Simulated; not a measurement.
**GeB₂H₆: a spread of methods and bases**

How do the results and run time of GeB₂H₆ respond when the settings are drawn wide?

Program: an electronic-structure code, Gaussian basis. Level of theory: the settings change from run to run. These are calculated values, not measurements.

## 1. The geometry

The structure was relaxed beforehand with PBE0-D4 in a triple-zeta def2 set.

SMILES `B[BH][GeH3]`, 9 atoms, charge 0, spin multiplicity 1.

Atoms are counted from 1 here; the program's logs count them from 0.

Bond lengths: B1–B2 1.604 Å, B1–H4 1.201 Å, B1–H5 1.201 Å, B2–Ge3 2.082 Å, B2–H6 1.194 Å, Ge3–H7 1.540 Å, Ge3–H8 1.538 Å, Ge3–H9 1.540 Å. Angles: B2–B1–H4 121.7°, B2–B1–H5 121.7°, H4–B1–H5 116.2°, B1–B2–Ge3 112.0°, B1–B2–H6 132.8°, Ge3–B2–H6 115.2°, B2–Ge3–H7 108.9°, B2–Ge3–H8 114.7°, B2–Ge3–H9 109.0°, H7–Ge3–H8 107.9°, H7–Ge3–H9 108.2°, H8–Ge3–H9 107.9°.

## 2. wPBEh/x2c-TZVPPall

This run has charge +1, multiplicity 2, coordinates scaled by 1.05.

The input, in.yaml:

```yaml
crystal:
  periodic: [false, false, false]
  atoms:
    - {symbol: B, position_ang: [-0.823295, 0.801149, -1.392567]}
    - {symbol: B, position_ang: [0.275653, 0.953287, -0.125551]}
    - {symbol: Ge, position_ang: [0.488518, -0.908199, 1.001253]}
    - {symbol: H, position_ang: [-0.473710, 0.367302, -2.523602]}
    - {symbol: H, position_ang: [-2.060178, 0.974604, -1.219983]}
    - {symbol: H, position_ang: [0.977464, 1.907935, 0.283731]}
    - {symbol: H, position_ang: [2.034300, -1.380637, 0.945243]}
    - {symbol: H, position_ang: [-0.423968, -2.129081, 0.466546]}
    - {symbol: H, position_ang: [0.098246, -0.634975, 2.546764]}
basis:
  gaussian: {orbitals: x2c-TZVPPall}
total_charge: 1
magnetization: {spin_polarized: true, initial_magnetization: 1}
hamiltonian: {xc: {name: wPBEh}}
```

The run is started by

```bash
$ dft run in.yaml --threads 2 --pin off --events-out ev --progress --plain --max-ram 4352MiB
```

Output:

```text
Functional definition: wPBEh
  name "wPBEh"
  cite "Heyd, Scuseria & Ernzerhof, J. Chem. Phys. 118, 8207 (2003) doi:10.1063/1.1564060"
  cite "Krukau, Vydrov, Izmaylov & Scuseria, J. Chem. Phys. 125, 224106 (2006) doi:10.1063/1.2404663"
  cite "Heyd & Scuseria, J. Chem. Phys. 120, 7274 (2004) doi:10.1063/1.1668634"
  cite "Ernzerhof & Perdew, J. Chem. Phys. 109, 3313 (1998) doi:10.1063/1.476928"
  cite "Perdew, Burke & Ernzerhof, Phys. Rev. Lett. 77, 3865 (1996) doi:10.1103/PhysRevLett.77.3865"
  parent pbe
  parameter a = 0.25
  parameter omega = 0.11/bohr
  exchange = wpbe_x - a*pbe_x_sr(omega) + a*exact_x_sr(omega)
  correlation = pbe_c
1116 factors; their error is unknown
111 factors; integrals over basis functions are off by at most 5.1e-7 eV
mean field evaluation 1: about -58534.8831 eV, gradient 2.7e1 eV
mean field evaluation 2: about -58526.2274 eV, gradient 4.2e1 eV
mean field evaluation 4: about -58541.2962 eV, gradient 3.8e0 eV
mean field evaluation 8: about -58541.3972 eV, gradient 1.3e-1 eV
mean field evaluation 16: about -58541.5258 eV, gradient 6.1e-3 eV
mean field -58541.52575269 eV, -2151.3613905399 hartree, gradient 6.9e-5 eV, S^2 0.758682; 2 other end points of the search recorded, 0 dependent functions left out
reference -58541.52580382 eV, -2151.3613924190 hartree; 24, 23 occupied and 170, 171 virtual orbitals, 1116 factors
Total energy: -58541.52580382 eV, -2151.3613924190 hartree
Relativity: scalar
```

Run time: 7 s. Hardware: 2 threads of AMD EPYC 7B13, shared host; peak memory 0.56 GiB.

⟨S²⟩ 0.759.

## 3. PBE-QIDH/aug-cc-pVTZ

The input, in.yaml:

```yaml
crystal:
  periodic: [false, false, false]
  atoms:
    - {symbol: B, position_ang: [-0.784091, 0.762999, -1.326254]}
    - {symbol: B, position_ang: [0.262526, 0.907893, -0.119572]}
    - {symbol: Ge, position_ang: [0.465255, -0.864951, 0.953574]}
    - {symbol: H, position_ang: [-0.451152, 0.349812, -2.403430]}
    - {symbol: H, position_ang: [-1.962074, 0.928194, -1.161888]}
    - {symbol: H, position_ang: [0.930918, 1.817081, 0.270220]}
    - {symbol: H, position_ang: [1.937429, -1.314893, 0.900232]}
    - {symbol: H, position_ang: [-0.403779, -2.027696, 0.444330]}
    - {symbol: H, position_ang: [0.093568, -0.604738, 2.425489]}
basis:
  gaussian: {orbitals: aug-cc-pVTZ}
hamiltonian: {xc: {name: PBE-QIDH}}
```

Launched as before.

Output, shortened:

```text
Functional definition: PBE-QIDH
  name "PBE-QIDH"
  cite "Brémond, Sancho-García, Pérez-Jiménez & Adamo, J. Chem. Phys. 141, 031101 (2014) doi:10.1063/1.4890314"
  cite "Perdew, Burke & Ernzerhof, Phys. Rev. Lett. 77, 3865 (1996) doi:10.1103/PhysRevLett.77.3865"
[...]
1639 factors; integrals over basis functions are off by at most 1.4e-3 eV
[...]
mean field -57944.82752410 eV, -2129.4331350960 hartree, gradient 2.7e-6 eV, S^2 0.000000; 0 other end points of the search recorded, 0 dependent functions left out
11 core orbitals not correlated: weight in the atoms' cores, before any rotation towards them, 1.000 or more for the frozen orbitals, at most 0.000 for the correlated occupied ones
reference -57944.82754196 eV, -2129.4331357523 hartree; 13, 13 occupied and 265, 265 virtual orbitals, 1639 factors
second order -13.05249822 eV of doubles, -0.00000000 eV of singles
Total energy: -57949.17837470 eV, -2129.5930259064 hartree
```

It took 12 s on 2 threads of AMD EPYC 7B13, shared host; peak memory 1 GiB.

## 4. revPBE/def2-TZVP

Set apart from the defaults: D3(BJ) dispersion.

Edit in.yaml of step 3 so:

```diff
@@ -13,3 +13,4 @@
 basis:
-  gaussian: {orbitals: aug-cc-pVTZ}
-hamiltonian: {xc: {name: PBE-QIDH}}
+  gaussian: {orbitals: def2-TZVP}
+hamiltonian: {xc: {name: revPBE}, dispersion: d3bj}
+output: {forces: true}
```

The command is unchanged.

Output, shortened:

```text
Functional definition: revPBE
  name "revPBE"
  cite "Zhang & Yang, Phys. Rev. Lett. 80, 890 (1998) doi:10.1103/PhysRevLett.80.890"
  cite "Perdew, Burke & Ernzerhof, Phys. Rev. Lett. 77, 3865 (1996) doi:10.1103/PhysRevLett.77.3865"
[...]
960 factors; their error is unknown
[...]
mean field -57962.32271116 eV, -2130.0760713619 hartree, gradient 1.6e-5 eV, S^2 0.000000; 0 other end points of the search recorded, 0 dependent functions left out
[...]
reference -57962.32276975 eV, -2130.0760735149 hartree; 24, 24 occupied and 122, 122 virtual orbitals, 960 factors
Total energy: -57962.67859445 eV, -2130.0891498315 hartree
Atom 0 at    -0.784091     0.762999    -1.326254 Å, force     0.126798     0.028155     0.141741 eV/Å
Atom 1 at     0.262526     0.907893    -0.119572 Å, force    -0.091435     0.071211    -0.143503 eV/Å
Atom 2 at     0.465255    -0.864951     0.953574 Å, force    -0.033575     0.012431    -0.047865 eV/Å
Atom 3 at    -0.451152     0.349812    -2.403430 Å, force     0.031167    -0.069432    -0.173947 eV/Å
Atom 4 at    -1.962074     0.928194    -1.161888 Å, force    -0.188678     0.015716     0.006830 eV/Å
Atom 5 at     0.930918     1.817081     0.270220 Å, force     0.109706     0.110949     0.081908 eV/Å
Atom 6 at     1.937429    -1.314893     0.900232 Å, force     0.198816    -0.056413    -0.003843 eV/Å
Atom 7 at    -0.403779    -2.027696     0.444330 Å, force    -0.107186    -0.150905    -0.059628 eV/Å
Atom 8 at     0.093568    -0.604738     2.425489 Å, force    -0.045613     0.038288     0.198307 eV/Å
Dipole moment:     0.042488     0.053440     0.027009 e Å
```

Wall time 1.6 s (2 threads of AMD EPYC 7B13, shared host).

Largest force 0.207 eV/Å, dipole 0.35 D.

## 5. wPBEh/aug-pcseg-2

Set apart from the defaults: atoms shaken by 0.03 Å.

The input, in.yaml:

```yaml
crystal:
  periodic: [false, false, false]
  atoms:
    - {symbol: B, position_ang: [-0.791025, 0.740221, -1.326917]}
    - {symbol: B, position_ang: [0.297164, 0.907035, -0.124104]}
    - {symbol: Ge, position_ang: [0.482623, -0.860469, 0.913012]}
    - {symbol: H, position_ang: [-0.455556, 0.339979, -2.425827]}
    - {symbol: H, position_ang: [-1.945363, 0.960410, -1.130230]}
    - {symbol: H, position_ang: [0.910448, 1.811608, 0.227788]}
    - {symbol: H, position_ang: [1.925590, -1.324361, 0.991829]}
    - {symbol: H, position_ang: [-0.446604, -1.985863, 0.460176]}
    - {symbol: H, position_ang: [0.079623, -0.617186, 2.426436]}
basis:
  gaussian: {orbitals: aug-pcseg-2}
hamiltonian: {xc: {name: wPBEh}}
```

Launched as before.

Output, shortened:

```text
Functional definition: wPBEh
  name "wPBEh"
  cite "Heyd, Scuseria & Ernzerhof, J. Chem. Phys. 118, 8207 (2003) doi:10.1063/1.1564060"
  cite "Krukau, Vydrov, Izmaylov & Scuseria, J. Chem. Phys. 125, 224106 (2006) doi:10.1063/1.2404663"
  cite "Heyd & Scuseria, J. Chem. Phys. 120, 7274 (2004) doi:10.1063/1.1668634"
  cite "Ernzerhof & Perdew, J. Chem. Phys. 109, 3313 (1998) doi:10.1063/1.476928"
  cite "Perdew, Burke & Ernzerhof, Phys. Rev. Lett. 77, 3865 (1996) doi:10.1103/PhysRevLett.77.3865"
  parent pbe
[...]
1243 factors; their error is unknown
184 factors; integrals over basis functions are off by at most 3.2e-6 eV
[...]
mean field -57958.71861019 eV, -2129.9436230942 hartree, gradient 3.5e-5 eV, S^2 0.000000; 0 other end points of the search recorded, 0 dependent functions left out
reference -57958.71866931 eV, -2129.9436252665 hartree; 24, 24 occupied and 265, 265 virtual orbitals, 1243 factors
Total energy: -57958.71866931 eV, -2129.9436252665 hartree
```

It took 6 s on 2 threads of AMD EPYC 7B13, shared host; peak memory 0.65 GiB.

## 6. r2SCAN0/def2-SVPD

Set apart from the defaults: D3(BJ) dispersion, relativity set to none.

The input, in.yaml:

```yaml
crystal:
  periodic: [false, false, false]
  atoms:
    - {symbol: B, position_ang: [-0.784091, 0.762999, -1.326254]}
    - {symbol: B, position_ang: [0.262526, 0.907893, -0.119572]}
    - {symbol: Ge, position_ang: [0.465255, -0.864951, 0.953574]}
    - {symbol: H, position_ang: [-0.451152, 0.349812, -2.403430]}
    - {symbol: H, position_ang: [-1.962074, 0.928194, -1.161888]}
    - {symbol: H, position_ang: [0.930918, 1.817081, 0.270220]}
    - {symbol: H, position_ang: [1.937429, -1.314893, 0.900232]}
    - {symbol: H, position_ang: [-0.403779, -2.027696, 0.444330]}
    - {symbol: H, position_ang: [0.093568, -0.604738, 2.425489]}
basis:
  gaussian: {orbitals: def2-SVPD}
hamiltonian: {xc: {name: r2SCAN0}, dispersion: d3bj, pseudopotentials: {relativity: none}}
output: {forces: true}
```

Same command.

Output, shortened:

```text
Warning: the engine holds no damping parameters fitted to this dispersion correction and functional, so the run takes those fitted to r2scan0 beside the three-body term, which d3bj leaves out (hamiltonian.dispersion, under Limitations)
Functional definition: r2SCAN0
  name "r2SCAN0"
  cite "Bursch, Neugebauer, Ehlert & Grimme, J. Chem. Phys. 156, 134105 (2022) doi:10.1063/5.0086040"
  cite "Furness, Kaplan, Ning, Perdew & Sun, J. Phys. Chem. Lett. 11, 8208 (2020) doi:10.1021/acs.jpclett.0c02405"
  cite "Furness, Kaplan, Ning, Perdew & Sun, J. Phys. Chem. Lett. 11, 9248 (2020) doi:10.1021/acs.jpclett.0c03077"
  parent r2scan
[...]
1238 factors; integrals over basis functions are off by at most 1.2e-3 eV
[...]
mean field -57956.69012360 eV, -2129.8690775868 hartree, gradient 2.5e-5 eV, S^2 0.000000; 0 other end points of the search recorded, 0 dependent functions left out
[...]
reference -57956.69013255 eV, -2129.8690779156 hartree; 24, 24 occupied and 102, 102 virtual orbitals, 1238 factors
Total energy: -57956.73882085 eV, -2129.8708671778 hartree
Atom 0 at    -0.784091     0.762999    -1.326254 Å, force    -0.158350    -0.030052    -0.178189 eV/Å
Atom 1 at     0.262526     0.907893    -0.119572 Å, force     0.157828    -0.128976     0.253632 eV/Å
Atom 2 at     0.465255    -0.864951     0.953574 Å, force     0.008740    -0.045042     0.029550 eV/Å
Atom 3 at    -0.451152     0.349812    -2.403430 Å, force     0.045084    -0.034648    -0.098450 eV/Å
Atom 4 at    -1.962074     0.928194    -1.161888 Å, force    -0.107261     0.024688     0.026889 eV/Å
Atom 5 at     0.930918     1.817081     0.270220 Å, force     0.072361     0.109137     0.037193 eV/Å
Atom 6 at     1.937429    -1.314893     0.900232 Å, force    -0.124372     0.033170     0.009759 eV/Å
Atom 7 at    -0.403779    -2.027696     0.444330 Å, force     0.072182     0.098853     0.040937 eV/Å
Atom 8 at     0.093568    -0.604738     2.425489 Å, force     0.033788    -0.027131    -0.121321 eV/Å
Dipole moment:     0.034795     0.072031     0.009004 e Å
```

Wall time 3.7 s (2 threads of AMD EPYC 7B13, shared host).

Largest force 0.325 eV/Å, dipole 0.39 D.

[end of part 1 of 2]
